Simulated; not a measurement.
# GeP2H (doublet): PBE, r2SCAN, PBE0, B3LYP, wB97M-V, HSE06 over vertical spin and charge gaps and displaced geometries, cc-pVDZ

Aim: run GeP2H (doublet) with these functionals over vertical spin and charge gaps and displaced geometries, and hold them against the top wave-function level at the same points.

The runs use an electronic-structure code, Gaussian basis; cc-pVDZ, all electrons in the functionals.

The runs, in order: PBE, r2SCAN, PBE0, B3LYP, wB97M-V, HSE06, at charge 0, doublet; charge 0, quartet; charge 1, singlet; charge 1, triplet; displaced geometry v1; displaced geometry v2 (not every functional at every point).

36 further runs of the same task are left out: 26 that didn't finish, 10 set aside as unsound or not needed.

**1. What is computed**

The geometry is a PBE0/def2-TZVP stationary point (not a proven minimum). No spin-orbit coupling is included. The filled d shell of Ge may be among the frozen orbitals whatever the setting's name suggests; the logs give the count.

4 atoms, charge 0, spin multiplicity 2.

Atoms are counted from 1 here; the program's logs count them from 0.

Bond lengths: P1–Ge2 2.163 Å, P1–H4 1.428 Å, Ge2–P3 2.065 Å. Angles: Ge2–P1–H4 88.8°, P1–Ge2–P3 175.6°.

Geometry (Å):

```xyz
4
GeHP2
P     0.0000   -0.4107    1.5823
Ge    0.0000   -0.2840   -0.5773
P     0.0000   -0.3214   -2.6417
H     0.0000    1.0161    1.6367
```

No dispersion term is added; wB97M-V holds VV10 nonlocal correlation. B3LYP takes the VWN-RPA correlation. HSE06 is the plane-wave form.

The geometry shown and the zero of energy belong to the point charge 0, doublet. The yardstick, RCCSD(T), and other wave-function levels (R restricted, U unrestricted, valence and pair active spaces) come from earlier runs.

**2. PBE, charge 0, doublet**

Contents of in.yaml:

```yaml
crystal:
  periodic: [false, false, false]
  atoms:
    - {symbol: P, position_ang: [0.000000, -0.410687, 1.582284]}
    - {symbol: Ge, position_ang: [-0.000002, -0.284038, -0.577259]}
    - {symbol: P, position_ang: [0.000001, -0.321401, -2.641729]}
    - {symbol: H, position_ang: [0.000002, 1.016125, 1.636704]}
basis:
  gaussian: {orbitals: cc-pVDZ}
magnetization: {spin_polarized: true, initial_magnetization: 1}
hamiltonian: {xc: {name: PBE}}
output: {orbitals: {seedname: orbitals}}
```

Command:

```console
> dft run in.yaml --threads 1 --pin off --events-out ev --progress --plain --max-ram 2393MiB
```

The log of the run, shortened:

```text
Functional definition: PBE
  name "PBE"
  cite "Perdew, Burke & Ernzerhof, Phys. Rev. Lett. 77, 3865 (1996) doi:10.1103/PhysRevLett.77.3865"
  parent pbe
[...]
758 factors; integrals over basis functions are off by at most 1.3e-3 eV
[...]
mean field -75092.72218533 eV, -2759.6066406357 hartree, gradient 2.4e-5 eV, S^2 0.770512; 4 other end points of the search recorded, 0 dependent functions left out
reference -75092.72221438 eV, -2759.6066417031 hartree; 32, 31 occupied and 36, 37 virtual orbitals, 758 factors
Total energy: -75092.72221438 eV, -2759.6066417031 hartree
```

Run time: 14 s. Hardware: 1 thread of Intel Xeon at 2.50GHz, shared host.

From the report: ⟨S²⟩ of the determinant 0.771 (pure doublet: 0.75).

**3. PBE, charge 0, quartet**

in.yaml, as its differences from that of step 2:

```diff
@@ -9,3 +9,3 @@
   gaussian: {orbitals: cc-pVDZ}
-magnetization: {spin_polarized: true, initial_magnetization: 1}
+magnetization: {spin_polarized: true, initial_magnetization: 3}
 hamiltonian: {xc: {name: PBE}}
```

Launched as before.

The log of the run, shortened:

```text
Functional definition: PBE
  name "PBE"
  cite "Perdew, Burke & Ernzerhof, Phys. Rev. Lett. 77, 3865 (1996) doi:10.1103/PhysRevLett.77.3865"
  parent pbe
[...]
758 factors; integrals over basis functions are off by at most 1.3e-3 eV
[...]
mean field -75090.20950980 eV, -2759.5143015130 hartree, gradient 6.7e-6 eV, S^2 3.764800; 11 other end points of the search recorded, 0 dependent functions left out
reference -75090.20954051 eV, -2759.5143026417 hartree; 33, 30 occupied and 35, 38 virtual orbitals, 758 factors
Total energy: -75090.20954051 eV, -2759.5143026417 hartree
```

It took 28 s on 1 thread of Intel Xeon at 2.50GHz, shared host.

From the report: ⟨S²⟩ of the determinant 3.765 (pure quartet: 3.75).

From charge 0, doublet: +57.9 kcal/mol.

**4. PBE, charge 1, triplet**

in.yaml, as its differences from that of step 3:

```diff
@@ -9,3 +9,4 @@
   gaussian: {orbitals: cc-pVDZ}
-magnetization: {spin_polarized: true, initial_magnetization: 3}
+total_charge: 1
+magnetization: {spin_polarized: true, initial_magnetization: 2}
 hamiltonian: {xc: {name: PBE}}
```

Launched as before.

The log of the run, shortened:

```text
Functional definition: PBE
  name "PBE"
  cite "Perdew, Burke & Ernzerhof, Phys. Rev. Lett. 77, 3865 (1996) doi:10.1103/PhysRevLett.77.3865"
  parent pbe
[...]
758 factors; integrals over basis functions are off by at most 1.3e-3 eV
[...]
mean field -75084.11433546 eV, -2759.2903079877 hartree, gradient 7.5e-6 eV, S^2 2.023504; 6 other end points of the search recorded, 0 dependent functions left out
reference -75084.11436436 eV, -2759.2903090494 hartree; 32, 30 occupied and 36, 38 virtual orbitals, 758 factors
Total energy: -75084.11436436 eV, -2759.2903090494 hartree
```

Wall time 17 s (1 thread of Intel Xeon at 2.50GHz, shared host).

From the report: ⟨S²⟩ of the determinant 2.024 (pure triplet: 2.00).

From charge 0, doublet: +198.5 kcal/mol.

**5. PBE, displaced geometry v1**

Contents of in.yaml:

```yaml
crystal:
  periodic: [false, false, false]
  atoms:
    - {symbol: P, position_ang: [0.002337, -0.412531, 1.604505]}
    - {symbol: Ge, position_ang: [0.001502, -0.302025, -0.566191]}
    - {symbol: P, position_ang: [0.049469, -0.280078, -2.673274]}
    - {symbol: H, position_ang: [-0.053307, 0.994634, 1.634961]}
basis:
  gaussian: {orbitals: cc-pVDZ}
magnetization: {spin_polarized: true, initial_magnetization: 1}
hamiltonian: {xc: {name: PBE}}
output: {orbitals: {seedname: orbitals}}
```

The command is unchanged.

The log of the run, shortened:

```text
Functional definition: PBE
  name "PBE"
  cite "Perdew, Burke & Ernzerhof, Phys. Rev. Lett. 77, 3865 (1996) doi:10.1103/PhysRevLett.77.3865"
  parent pbe
[...]
759 factors; integrals over basis functions are off by at most 8.8e-4 eV
[...]
mean field -75092.72088069 eV, -2759.6065926910 hartree, gradient 2.1e-5 eV, S^2 0.772544; 2 other end points of the search recorded, 0 dependent functions left out
reference -75092.72090978 eV, -2759.6065937600 hartree; 32, 31 occupied and 36, 37 virtual orbitals, 759 factors
Total energy: -75092.72090978 eV, -2759.6065937600 hartree
```

Wall time 8 s (1 thread of Intel Xeon at 2.50GHz, shared host).

From the report: ⟨S²⟩ of the determinant 0.773 (pure doublet: 0.75).

From charge 0, doublet: 0.0 kcal/mol.

**6. PBE, displaced geometry v2**

Contents of in.yaml:

```yaml
crystal:
  periodic: [false, false, false]
  atoms:
    - {symbol: P, position_ang: [0.064568, -0.386938, 1.573125]}
    - {symbol: Ge, position_ang: [-0.100308, -0.251915, -0.574824]}
    - {symbol: P, position_ang: [-0.023685, -0.321702, -2.647474]}
    - {symbol: H, position_ang: [0.059425, 0.960555, 1.649173]}
basis:
  gaussian: {orbitals: cc-pVDZ}
magnetization: {spin_polarized: true, initial_magnetization: 1}
hamiltonian: {xc: {name: PBE}}
output: {orbitals: {seedname: orbitals}}
```

Same command.

The log of the run, shortened:

```text
Functional definition: PBE
  name "PBE"
  cite "Perdew, Burke & Ernzerhof, Phys. Rev. Lett. 77, 3865 (1996) doi:10.1103/PhysRevLett.77.3865"
  parent pbe
[...]
757 factors; integrals over basis functions are off by at most 1.1e-3 eV
[...]
mean field -75092.60533012 eV, -2759.6023462858 hartree, gradient 3.9e-5 eV, S^2 0.771042; 2 other end points of the search recorded, 0 dependent functions left out
reference -75092.60535920 eV, -2759.6023473545 hartree; 32, 31 occupied and 36, 37 virtual orbitals, 757 factors
Total energy: -75092.60535920 eV, -2759.6023473545 hartree
```

It took 9.5 s on 1 thread of Intel Xeon at 2.50GHz, shared host.

From the report: ⟨S²⟩ of the determinant 0.771 (pure doublet: 0.75).

From charge 0, doublet: +2.7 kcal/mol.

**7. r2SCAN, charge 0, doublet**

Contents of in.yaml:

```yaml
crystal:
  periodic: [false, false, false]
  atoms:
    - {symbol: P, position_ang: [0.000000, -0.410687, 1.582284]}
    - {symbol: Ge, position_ang: [-0.000002, -0.284038, -0.577259]}
    - {symbol: P, position_ang: [0.000001, -0.321401, -2.641729]}
    - {symbol: H, position_ang: [0.000002, 1.016125, 1.636704]}
basis:
  gaussian: {orbitals: cc-pVDZ}
magnetization: {spin_polarized: true, initial_magnetization: 1}
hamiltonian: {xc: {name: r2SCAN}}
```

The command is unchanged.

The log of the run, shortened:

```text
Functional definition: r2SCAN
  name "r2SCAN"
  cite "Furness, Kaplan, Ning, Perdew & Sun, J. Phys. Chem. Lett. 11, 8208 (2020) doi:10.1021/acs.jpclett.0c02405"
  cite "Furness, Kaplan, Ning, Perdew & Sun, J. Phys. Chem. Lett. 11, 9248 (2020) doi:10.1021/acs.jpclett.0c03077"
  parent r2scan
[...]
758 factors; integrals over basis functions are off by at most 1.3e-3 eV
[...]
mean field -75107.99586794 eV, -2760.1679381188 hartree, gradient 4.2e-5 eV, S^2 0.810489; 8 other end points of the search recorded, 0 dependent functions left out
reference -75107.99587691 eV, -2760.1679384483 hartree; 32, 31 occupied and 36, 37 virtual orbitals, 758 factors
Total energy: -75107.99587691 eV, -2760.1679384483 hartree
```

Wall time 32 s (1 thread of Intel Xeon at 2.50GHz, shared host).

From the report: ⟨S²⟩ of the determinant 0.810 (pure doublet: 0.75).

**8. r2SCAN, charge 0, quartet**

in.yaml, as its differences from that of step 7:

```diff
@@ -9,3 +9,3 @@
   gaussian: {orbitals: cc-pVDZ}
-magnetization: {spin_polarized: true, initial_magnetization: 1}
+magnetization: {spin_polarized: true, initial_magnetization: 3}
 hamiltonian: {xc: {name: r2SCAN}}
```

Launched as before.

The log of the run, shortened:

```text
Functional definition: r2SCAN
  name "r2SCAN"
  cite "Furness, Kaplan, Ning, Perdew & Sun, J. Phys. Chem. Lett. 11, 8208 (2020) doi:10.1021/acs.jpclett.0c02405"
  cite "Furness, Kaplan, Ning, Perdew & Sun, J. Phys. Chem. Lett. 11, 9248 (2020) doi:10.1021/acs.jpclett.0c03077"
  parent r2scan
[...]
758 factors; integrals over basis functions are off by at most 1.3e-3 eV
[...]
mean field -75105.62351550 eV, -2760.0807557744 hartree, gradient 1.2e-5 eV, S^2 3.796275; 9 other end points of the search recorded, 0 dependent functions left out
reference -75105.62352473 eV, -2760.0807561138 hartree; 33, 30 occupied and 35, 38 virtual orbitals, 758 factors
Total energy: -75105.62352473 eV, -2760.0807561138 hartree
```

Wall time 59 s (1 thread of Intel Xeon at 2.50GHz, shared host).

From the report: ⟨S²⟩ of the determinant 3.796 (pure quartet: 3.75).

From charge 0, doublet: +54.7 kcal/mol.

**9. r2SCAN, charge 1, triplet**

in.yaml, as its differences from that of step 8:

```diff
@@ -9,3 +9,5 @@
   gaussian: {orbitals: cc-pVDZ}
-magnetization: {spin_polarized: true, initial_magnetization: 3}
+total_charge: 1
+magnetization: {spin_polarized: true, initial_magnetization: 2}
 hamiltonian: {xc: {name: r2SCAN}}
+output: {forces: true}
```

The command is unchanged.

The log of the run:

```text
Functional definition: r2SCAN
  name "r2SCAN"
  cite "Furness, Kaplan, Ning, Perdew & Sun, J. Phys. Chem. Lett. 11, 8208 (2020) doi:10.1021/acs.jpclett.0c02405"
  cite "Furness, Kaplan, Ning, Perdew & Sun, J. Phys. Chem. Lett. 11, 9248 (2020) doi:10.1021/acs.jpclett.0c03077"
  parent r2scan
  parameter k0 = 0.174
  parameter k1 = 0.065
  parameter a1 = 4.9479
  exchange = r2scan_x(k0 = k0, k1 = k1, a1 = a1)
  correlation = r2scan_c
758 factors; integrals over basis functions are off by at most 1.3e-3 eV
mean field evaluation 1: about -75097.5616 eV, gradient 1.4e1 eV
mean field evaluation 2: about -75080.4027 eV, gradient 4.3e1 eV
mean field evaluation 4: about -75099.0861 eV, gradient 4.9e0 eV
mean field evaluation 8: about -75099.3229 eV, gradient 1.9e-1 eV
mean field evaluation 16: about -75099.3237 eV, gradient 5.9e-4 eV
mean field evaluation 32: about -75098.8442 eV, gradient 1.9e-4 eV
mean field -75099.32369012 eV, -2759.8492414618 hartree, gradient 7.3e-6 eV, S^2 2.061487; 4 other end points of the search recorded, 0 dependent functions left out
the calculation of the forces begins
reference -75099.32369965 eV, -2759.8492418121 hartree; 32, 30 occupied and 36, 38 virtual orbitals, 758 factors
Total energy: -75099.32369965 eV, -2759.8492418121 hartree
Atom 0 at     0.000000    -0.410687     1.582284 Å, force    -0.000001    -0.477211     0.447648 eV/Å
Atom 1 at    -0.000002    -0.284038    -0.577259 Å, force     0.000000     0.177147     1.671454 eV/Å
Atom 2 at     0.000001    -0.321401    -2.641729 Å, force     0.000000    -0.062497    -2.028398 eV/Å
Atom 3 at     0.000002     1.016125     1.636704 Å, force     0.000001     0.362562    -0.090704 eV/Å
Dipole moment:     0.000000     0.139874     0.053848 e Å
```

Wall time 25 s (1 thread of Intel Xeon at 2.50GHz, shared host).

From the report: ⟨S²⟩ of the determinant 2.061 (pure triplet: 2.00).

From charge 0, doublet: +200.0 kcal/mol.

**10. r2SCAN, displaced geometry v1**

Contents of in.yaml:

```yaml
crystal:
  periodic: [false, false, false]
  atoms:
    - {symbol: P, position_ang: [0.002337, -0.412531, 1.604505]}
    - {symbol: Ge, position_ang: [0.001502, -0.302025, -0.566191]}
    - {symbol: P, position_ang: [0.049469, -0.280078, -2.673274]}
    - {symbol: H, position_ang: [-0.053307, 0.994634, 1.634961]}
basis:
  gaussian: {orbitals: cc-pVDZ}
magnetization: {spin_polarized: true, initial_magnetization: 1}
hamiltonian: {xc: {name: r2SCAN}}
output: {forces: true}
```

Same command.

The log of the run:

```text
Functional definition: r2SCAN
  name "r2SCAN"
  cite "Furness, Kaplan, Ning, Perdew & Sun, J. Phys. Chem. Lett. 11, 8208 (2020) doi:10.1021/acs.jpclett.0c02405"
  cite "Furness, Kaplan, Ning, Perdew & Sun, J. Phys. Chem. Lett. 11, 9248 (2020) doi:10.1021/acs.jpclett.0c03077"
  parent r2scan
  parameter k0 = 0.174
  parameter k1 = 0.065
  parameter a1 = 4.9479
  exchange = r2scan_x(k0 = k0, k1 = k1, a1 = a1)
  correlation = r2scan_c
759 factors; integrals over basis functions are off by at most 8.8e-4 eV
mean field evaluation 1: about -75107.1051 eV, gradient 1.1e1 eV
mean field evaluation 2: about -75103.1586 eV, gradient 2.4e1 eV
mean field evaluation 4: about -75107.8179 eV, gradient 4.1e0 eV
mean field evaluation 8: about -75107.9748 eV, gradient 3.6e-1 eV
mean field evaluation 16: about -75107.9793 eV, gradient 3.1e-3 eV
mean field evaluation 32: about -75107.2483 eV, gradient 4.4e0 eV
mean field -75107.97930121 eV, -2760.1673293028 hartree, gradient 4.9e-5 eV, S^2 0.816822; 6 other end points of the search recorded, 0 dependent functions left out
the calculation of the forces begins
reference -75107.97931020 eV, -2760.1673296329 hartree; 32, 31 occupied and 36, 37 virtual orbitals, 759 factors
Total energy: -75107.97931020 eV, -2760.1673296329 hartree
Atom 0 at     0.002337    -0.412531     1.604505 Å, force     0.020695    -0.730148     0.042005 eV/Å
Atom 1 at     0.001502    -0.302025    -0.566191 Å, force     0.031442     0.033770    -0.674474 eV/Å
Atom 2 at     0.049469    -0.280078    -2.673274 Å, force    -0.022254    -0.026724     0.590265 eV/Å
Atom 3 at    -0.053307     0.994634     1.634961 Å, force    -0.029883     0.723102     0.042204 eV/Å
Dipole moment:    -0.011006     0.122859     0.222863 e Å
```

Run time: 22 s. Hardware: 1 thread of Intel Xeon at 2.50GHz, shared host.

From the report: ⟨S²⟩ of the determinant 0.817 (pure doublet: 0.75).

From charge 0, doublet: +0.4 kcal/mol.

**11. r2SCAN, displaced geometry v2**

Contents of in.yaml:

```yaml
crystal:
  periodic: [false, false, false]
  atoms:
    - {symbol: P, position_ang: [0.064568, -0.386938, 1.573125]}
    - {symbol: Ge, position_ang: [-0.100308, -0.251915, -0.574824]}
    - {symbol: P, position_ang: [-0.023685, -0.321702, -2.647474]}
    - {symbol: H, position_ang: [0.059425, 0.960555, 1.649173]}
basis:
  gaussian: {orbitals: cc-pVDZ}
magnetization: {spin_polarized: true, initial_magnetization: 1}
hamiltonian: {xc: {name: r2SCAN}}
```

Launched as before.

The log of the run, shortened:

```text
Functional definition: r2SCAN
  name "r2SCAN"
  cite "Furness, Kaplan, Ning, Perdew & Sun, J. Phys. Chem. Lett. 11, 8208 (2020) doi:10.1021/acs.jpclett.0c02405"
  cite "Furness, Kaplan, Ning, Perdew & Sun, J. Phys. Chem. Lett. 11, 9248 (2020) doi:10.1021/acs.jpclett.0c03077"
  parent r2scan
[...]
757 factors; integrals over basis functions are off by at most 1.1e-3 eV
[...]
mean field -75107.89466336 eV, -2760.1642189190 hartree, gradient 1.6e-5 eV, S^2 0.812539; 6 other end points of the search recorded, 0 dependent functions left out
reference -75107.89467233 eV, -2760.1642192484 hartree; 32, 31 occupied and 36, 37 virtual orbitals, 757 factors
Total energy: -75107.89467233 eV, -2760.1642192484 hartree
```

Run time: 23 s. Hardware: 1 thread of Intel Xeon at 2.50GHz, shared host.

From the report: ⟨S²⟩ of the determinant 0.813 (pure doublet: 0.75).

From charge 0, doublet: +2.3 kcal/mol.

(Continued in part 2 of 3.)
